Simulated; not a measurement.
# C₂H₆F₂Se₂Ti: a spread of methods and bases

How do the results and run time of C₂H₆F₂Se₂Ti respond when the settings are drawn wide?

Program: an electronic-structure code, Gaussian basis. Level of theory: the settings change from run to run. These are calculated values, not measurements.

## 1. The geometry

The geometry comes from an earlier relaxation with PBE0-D4 in a triple-zeta def2 set; it is a stationary point, not always the lowest conformer.

13 atoms, charge 0, spin multiplicity 1.

Atoms are counted from 1 here; the program's logs count them from 0.

Bond lengths: C1–Se2 1.963 Å, C1–H8 1.088 Å, C1–H9 1.088 Å, C1–H10 1.088 Å, Se2–Ti3 2.398 Å, Ti3–F4 1.752 Å, Ti3–F5 1.752 Å, Ti3–Se6 2.398 Å, Se6–C7 1.963 Å, C7–H11 1.088 Å, C7–H12 1.088 Å, C7–H13 1.088 Å. Angles: Se2–C1–H8 109.1°, Se2–C1–H9 106.7°, Se2–C1–H10 110.2°, H8–C1–H9 110.5°, H8–C1–H10 110.5°, H9–C1–H10 109.7°, C1–Se2–Ti3 96.5°, Se2–Ti3–F4 110.5°, Se2–Ti3–F5 105.3°, Se2–Ti3–Se6 104.9°, F4–Ti3–F5 119.6°, F4–Ti3–Se6 105.3°, F5–Ti3–Se6 110.4°, Ti3–Se6–C7 96.5°, Se6–C7–H11 110.2°, Se6–C7–H12 106.7°, Se6–C7–H13 109.1°, H11–C7–H12 109.7° and more.

As a file:

| atom | x (Å) | y (Å) | z (Å) |
| --- | --- | --- | --- |
| C1 | 0.0478 | -2.4675 | 0.1076 |
| Se2 | 0.1916 | -1.2490 | -1.4248 |
| Ti3 | -1.3600 | 0.3898 | -0.6152 |
| F4 | -2.8325 | -0.3817 | -0.0627 |
| F5 | -1.4398 | 1.6112 | -1.8681 |
| Se6 | -0.3367 | 1.2858 | 1.3593 |
| C7 | 1.2064 | 2.1010 | 0.4606 |
| H8 | 0.5081 | -2.0023 | 0.9770 |
| H9 | 0.5795 | -3.3771 | -0.1654 |
| H10 | -0.9963 | -2.6988 | 0.3072 |
| H11 | 0.8731 | 2.7299 | -0.3623 |
| H12 | 1.7158 | 2.7101 | 1.2050 |
| H13 | 1.8634 | 1.3137 | 0.0967 |

## 2. HSE06/cc-pVTZ-DK

This run has multiplicity 3.

The input, in.yaml:

```yaml
crystal:
  periodic: [false, false, false]
  atoms:
    - {symbol: C, position_ang: [0.047817, -2.467484, 0.107599]}
    - {symbol: Se, position_ang: [0.191575, -1.248999, -1.424751]}
    - {symbol: Ti, position_ang: [-1.360035, 0.389796, -0.615151]}
    - {symbol: F, position_ang: [-2.832519, -0.381669, -0.062707]}
    - {symbol: F, position_ang: [-1.439831, 1.611244, -1.868147]}
    - {symbol: Se, position_ang: [-0.336657, 1.285758, 1.359343]}
    - {symbol: C, position_ang: [1.206398, 2.101013, 0.460565]}
    - {symbol: H, position_ang: [0.508110, -2.002348, 0.976955]}
    - {symbol: H, position_ang: [0.579510, -3.377089, -0.165415]}
    - {symbol: H, position_ang: [-0.996315, -2.698769, 0.307234]}
    - {symbol: H, position_ang: [0.873133, 2.729856, -0.362280]}
    - {symbol: H, position_ang: [1.715790, 2.710127, 1.204969]}
    - {symbol: H, position_ang: [1.863425, 1.313665, 0.096686]}
basis:
  gaussian: {orbitals: cc-pVTZ-DK}
magnetization: {spin_polarized: true, initial_magnetization: 2}
hamiltonian: {xc: {name: HSE06}}
output: {forces: true}
```

Launch:

```
dft run in.yaml --threads 4 --pin off --events-out ev --progress --plain --max-ram 41984MiB --backend cuda --devices 0, --max-vram 37GiB
```

The program printed, shortened:

```text
Functional definition: HSE06
  name "HSE06"
  cite "Heyd, Scuseria & Ernzerhof, J. Chem. Phys. 118, 8207 (2003) doi:10.1063/1.1564060"
  cite "Krukau, Vydrov, Izmaylov & Scuseria, J. Chem. Phys. 125, 224106 (2006) doi:10.1063/1.2404663"
  cite "Heyd & Scuseria, J. Chem. Phys. 120, 7274 (2004) doi:10.1063/1.1668634"
  cite "Ernzerhof & Perdew, J. Chem. Phys. 109, 3313 (1998) doi:10.1063/1.476928"
  cite "Perdew, Burke & Ernzerhof, Phys. Rev. Lett. 77, 3865 (1996) doi:10.1103/PhysRevLett.77.3865"
  parent pbe
[...]
  # The whole range is PBE's own exchange, as in plane waves. The composition of these papers is wPBEh.
[...]
2416 factors; their error is unknown
156 factors; integrals over basis functions are off by at most 4.2e-7 eV
[...]
mean field -163065.19391962 eV, -5992.5353469879 hartree, gradient 2.0e-5 eV, S^2 2.008694; 8 other end points of the search recorded, 0 dependent functions left out
[...]
reference -163065.19398843 eV, -5992.5353495163 hartree; 64, 62 occupied and 294, 296 virtual orbitals, 2416 factors
Total energy: -163065.19398843 eV, -5992.5353495163 hartree
Relativity: scalar
Atom 0 at     0.047817    -2.467484     0.107599 Å, force     0.217086    -0.266107    -0.098956 eV/Å
Atom 1 at     0.191575    -1.248999    -1.424751 Å, force     1.006232    -1.076682    -0.005995 eV/Å
Atom 2 at    -1.360035     0.389796    -0.615151 Å, force    -1.590561     0.459874    -0.720358 eV/Å
Atom 3 at    -2.832519    -0.381669    -0.062707 Å, force    -0.894294    -0.817988     0.420167 eV/Å
Atom 4 at    -1.439831     1.611244    -1.868147 Å, force     0.167396     1.027502    -0.748887 eV/Å
Atom 5 at    -0.336657     1.285758     1.359343 Å, force     1.035486     0.488238     0.929402 eV/Å
Atom 6 at     1.206398     2.101013     0.460565 Å, force     0.169042     0.154661     0.274464 eV/Å
Atom 7 at     0.508110    -2.002348     0.976955 Å, force    -0.025326    -0.076029    -0.081996 eV/Å
Atom 8 at     0.579510    -3.377089    -0.165415 Å, force    -0.001872     0.000950     0.097131 eV/Å
Atom 9 at    -0.996315    -2.698769     0.307234 Å, force    -0.040684     0.084530    -0.015585 eV/Å
Atom 10 at     0.873133     2.729856    -0.362280 Å, force    -0.071842    -0.052982    -0.034944 eV/Å
Atom 11 at     1.715790     2.710127     1.204969 Å, force     0.066805    -0.020195    -0.067810 eV/Å
Atom 12 at     1.863425     1.313665     0.096686 Å, force    -0.037468     0.094227     0.053368 eV/Å
Dipole moment:     0.645764    -0.186307     0.292020 e Å
```

It took 10 s on 1 × H100 (card shared with other runs) with 4 threads of AMD EPYC 7R13, shared host; peak host memory 1.4 GiB.

Largest force 1.806 eV/Å, dipole 3.52 D, ⟨S²⟩ 2.009.

## 3. BHLYP/6-31G

This run has atoms shaken by 0.03 Å, finite nuclei.

The input, in.yaml:

```yaml
crystal:
  periodic: [false, false, false]
  atoms:
    - {symbol: C, position_ang: [0.056162, -2.491156, 0.089379]}
    - {symbol: Se, position_ang: [0.197123, -1.311556, -1.396865]}
    - {symbol: Ti, position_ang: [-1.367716, 0.384965, -0.624353]}
    - {symbol: F, position_ang: [-2.824100, -0.416812, -0.108359]}
    - {symbol: F, position_ang: [-1.392498, 1.627324, -1.844930]}
    - {symbol: Se, position_ang: [-0.360413, 1.307444, 1.300145]}
    - {symbol: C, position_ang: [1.187127, 2.121434, 0.464744]}
    - {symbol: H, position_ang: [0.542449, -2.024317, 0.987188]}
    - {symbol: H, position_ang: [0.597416, -3.393867, -0.127786]}
    - {symbol: H, position_ang: [-1.031718, -2.665914, 0.328831]}
    - {symbol: H, position_ang: [0.853378, 2.736245, -0.382945]}
    - {symbol: H, position_ang: [1.718429, 2.683397, 1.179711]}
    - {symbol: H, position_ang: [1.818846, 1.324397, 0.125190]}
basis:
  gaussian: {orbitals: 6-31G, nuclear_model: gaussian}
hamiltonian: {xc: {name: BHLYP}}
output: {forces: true}
```

Launch:

```
dft run in.yaml --threads 4 --pin off --events-out ev --progress --plain --max-ram 41984MiB --backend cpu
```

The program printed, shortened:

```text
Functional definition: BHLYP
  name "BHLYP"
  cite "Becke, J. Chem. Phys. 98, 1372 (1993) doi:10.1063/1.464304"
  cite "Becke, Phys. Rev. A 38, 3098 (1988) doi:10.1103/PhysRevA.38.3098"
  cite "Lee, Yang & Parr, Phys. Rev. B 37, 785 (1988) doi:10.1103/PhysRevB.37.785"
[...]
1499 factors; integrals over basis functions are off by at most 2.6e-4 eV
[...]
mean field -161396.86662487 eV, -5931.2254497386 hartree, gradient 7.8e-5 eV, S^2 0.000000; 0 other end points of the search recorded, 0 dependent functions left out
[...]
reference -161396.86684442 eV, -5931.2254578069 hartree; 63, 63 occupied and 72, 72 virtual orbitals, 1499 factors
Total energy: -161396.86684442 eV, -5931.2254578069 hartree
Atom 0 at     0.056162    -2.491156     0.089379 Å, force    -0.874269    -0.094519     2.754759 eV/Å
[...]
Atom 3 at    -2.824100    -0.416812    -0.108359 Å, force    -0.745411    -0.366161     0.311004 eV/Å
Atom 4 at    -1.392498     1.627324    -1.844930 Å, force    -0.021514     0.550955    -0.642756 eV/Å
Atom 5 at    -0.360413     1.307444     1.300145 Å, force    -0.761294    -0.239526     1.038844 eV/Å
Atom 6 at     1.187127     2.121434     0.464744 Å, force    -0.130991     0.019635    -1.569483 eV/Å
Atom 7 at     0.542449    -2.024317     0.987188 Å, force    -0.611964    -0.535794    -0.913232 eV/Å
Atom 8 at     0.597416    -3.393867    -0.127786 Å, force    -0.218300    -0.358750    -0.115597 eV/Å
Atom 9 at    -1.031718    -2.665914     0.328831 Å, force     1.509147    -0.196592    -0.234935 eV/Å
Atom 10 at     0.853378     2.736245    -0.382945 Å, force     0.422302    -0.196899     0.512824 eV/Å
Atom 11 at     1.718429     2.683397     1.179711 Å, force     0.336539     0.770810     0.738230 eV/Å
Atom 12 at     1.818846     1.324397     0.125190 Å, force     0.307986    -0.157206    -0.312895 eV/Å
Dipole moment:     0.394115    -0.051814     0.219223 e Å
```

It took 4.8 s on 4 threads of AMD EPYC 7R13, shared host; peak memory 0.48 GiB.

Largest force 2.892 eV/Å, dipole 2.18 D.

## 4. B3LYP5/6-31G*

This run has the search for lower states set to light.

The input, in.yaml:

```yaml
crystal:
  periodic: [false, false, false]
  atoms:
    - {symbol: C, position_ang: [0.047817, -2.467484, 0.107599]}
    - {symbol: Se, position_ang: [0.191575, -1.248999, -1.424751]}
    - {symbol: Ti, position_ang: [-1.360035, 0.389796, -0.615151]}
    - {symbol: F, position_ang: [-2.832519, -0.381669, -0.062707]}
    - {symbol: F, position_ang: [-1.439831, 1.611244, -1.868147]}
    - {symbol: Se, position_ang: [-0.336657, 1.285758, 1.359343]}
    - {symbol: C, position_ang: [1.206398, 2.101013, 0.460565]}
    - {symbol: H, position_ang: [0.508110, -2.002348, 0.976955]}
    - {symbol: H, position_ang: [0.579510, -3.377089, -0.165415]}
    - {symbol: H, position_ang: [-0.996315, -2.698769, 0.307234]}
    - {symbol: H, position_ang: [0.873133, 2.729856, -0.362280]}
    - {symbol: H, position_ang: [1.715790, 2.710127, 1.204969]}
    - {symbol: H, position_ang: [1.863425, 1.313665, 0.096686]}
basis:
  gaussian: {orbitals: "6-31G*"}
hamiltonian: {xc: {name: B3LYP5}}
scf: {lower_state_search: light}
```

Launched as before.

The program printed, shortened:

```text
Functional definition: B3LYP5
  name "B3LYP5"
  cite "Stephens, Devlin, Chabalowski & Frisch, J. Phys. Chem. 98, 11623 (1994) doi:10.1021/j100096a001"
  cite "Becke, Phys. Rev. A 38, 3098 (1988) doi:10.1103/PhysRevA.38.3098"
  cite "Lee, Yang & Parr, Phys. Rev. B 37, 785 (1988) doi:10.1103/PhysRevB.37.785"
  cite "Vosko, Wilk & Nusair, Can. J. Phys. 58, 1200 (1980) doi:10.1139/p80-159"
[...]
1759 factors; integrals over basis functions are off by at most 6.9e-4 eV
[...]
mean field -161397.86014862 eV, -5931.2619610628 hartree, gradient 2.9e-5 eV, S^2 0.000000; 0 other end points of the search recorded, 0 dependent functions left out
reference -161397.86046929 eV, -5931.2619728473 hartree; 63, 63 occupied and 115, 115 virtual orbitals, 1759 factors
Total energy: -161397.86046929 eV, -5931.2619728473 hartree
```

It took 4.3 s on 4 threads of AMD EPYC 7R13, shared host; peak memory 0.68 GiB.

## 5. B3LYP/6-31G

Options: finite nuclei, the search for lower states set to off.

in.yaml: that of step 4 with these lines changed.

```diff
@@ -17,4 +17,4 @@
 basis:
-  gaussian: {orbitals: "6-31G*"}
-hamiltonian: {xc: {name: B3LYP5}}
-scf: {lower_state_search: light}
+  gaussian: {orbitals: 6-31G, nuclear_model: gaussian}
+hamiltonian: {xc: {name: B3LYP}}
+scf: {lower_state_search: off}
```

Same command.

The program printed, shortened:

```text
Functional definition: B3LYP
  name "B3LYP"
  cite "Stephens, Devlin, Chabalowski & Frisch, J. Phys. Chem. 98, 11623 (1994) doi:10.1021/j100096a001"
  cite "Becke, Phys. Rev. A 38, 3098 (1988) doi:10.1103/PhysRevA.38.3098"
  cite "Lee, Yang & Parr, Phys. Rev. B 37, 785 (1988) doi:10.1103/PhysRevB.37.785"
  cite "Vosko, Wilk & Nusair, Can. J. Phys. 58, 1200 (1980) doi:10.1139/p80-159"
[...]
1499 factors; integrals over basis functions are off by at most 2.6e-4 eV
[...]
mean field -161405.39344960 eV, -5931.5388047677 hartree, gradient 1.7e-6 eV, S^2 0.000000; 0 other end points of the search recorded, 0 dependent functions left out
reference -161405.39377624 eV, -5931.5388167714 hartree; 63, 63 occupied and 72, 72 virtual orbitals, 1499 factors
Total energy: -161405.39377624 eV, -5931.5388167714 hartree
Checks for a lower state left out: stability, starts, cluster_reference, orbital_swaps, neighbouring_geometries, increment
```

Run time: 2.3 s. Hardware: 4 threads of AMD EPYC 7R13, shared host; peak memory 0.36 GiB.

## 6. PBE0/cc-pVTZ

in.yaml: that of step 5 with these lines changed.

```diff
@@ -17,4 +17,4 @@
 basis:
-  gaussian: {orbitals: 6-31G, nuclear_model: gaussian}
-hamiltonian: {xc: {name: B3LYP}}
-scf: {lower_state_search: off}
+  gaussian: {orbitals: cc-pVTZ}
+hamiltonian: {xc: {name: PBE0}}
+output: {forces: true}
```

Launch:

```
dft run in.yaml --threads 4 --pin off --events-out ev --progress --plain --max-ram 41984MiB --backend cuda --devices 0, --max-vram 37GiB
```

The program printed, shortened:

```text
Functional definition: PBE0
  name "PBE0"
  cite "Adamo & Barone, J. Chem. Phys. 110, 6158 (1999) doi:10.1063/1.478522"
  cite "Perdew, Burke & Ernzerhof, Phys. Rev. Lett. 77, 3865 (1996) doi:10.1103/PhysRevLett.77.3865"
  parent pbe
[...]
2425 factors; their error is unknown
[...]
mean field -161403.47091856 eV, -5931.4681530551 hartree, gradient 6.3e-5 eV, S^2 0.000000; 0 other end points of the search recorded, 0 dependent functions left out
[...]
reference -161403.47096970 eV, -5931.4681549345 hartree; 63, 63 occupied and 295, 295 virtual orbitals, 2425 factors
Total energy: -161403.47096970 eV, -5931.4681549345 hartree
Atom 0 at     0.047817    -2.467484     0.107599 Å, force     0.001179    -0.045843     0.028381 eV/Å
Atom 1 at     0.191575    -1.248999    -1.424751 Å, force     0.033575    -0.044989    -0.050304 eV/Å
[...]
Atom 3 at    -2.832519    -0.381669    -0.062707 Å, force    -0.038912    -0.017804     0.013670 eV/Å
Atom 4 at    -1.439831     1.611244    -1.868147 Å, force    -0.004265     0.028948    -0.036191 eV/Å
Atom 5 at    -0.336657     1.285758     1.359343 Å, force     0.003713     0.033773     0.066691 eV/Å
Atom 6 at     1.206398     2.101013     0.460565 Å, force     0.040834     0.033233    -0.009178 eV/Å
Atom 7 at     0.508110    -2.002348     0.976955 Å, force    -0.009129    -0.022041    -0.017213 eV/Å
Atom 8 at     0.579510    -3.377089    -0.165415 Å, force    -0.011143     0.019355     0.008328 eV/Å
Atom 9 at    -0.996315    -2.698769     0.307234 Å, force     0.025701    -0.000675    -0.002497 eV/Å
Atom 10 at     0.873133     2.729856    -0.362280 Å, force     0.012239    -0.011033     0.020122 eV/Å
Atom 11 at     1.715790     2.710127     1.204969 Å, force    -0.008920    -0.014097    -0.017507 eV/Å
Atom 12 at     1.863425     1.313665     0.096686 Å, force    -0.006913     0.027325     0.009723 eV/Å
Dipole moment:     0.394310    -0.114198     0.177945 e Å
```

Run time: 3.1 s. Hardware: 1 × H100 (card shared with other runs) with 4 threads of AMD EPYC 7R13, shared host; peak host memory 1.1 GiB.

Largest force 0.075 eV/Å, dipole 2.15 D.

[end of part 1 of 2]
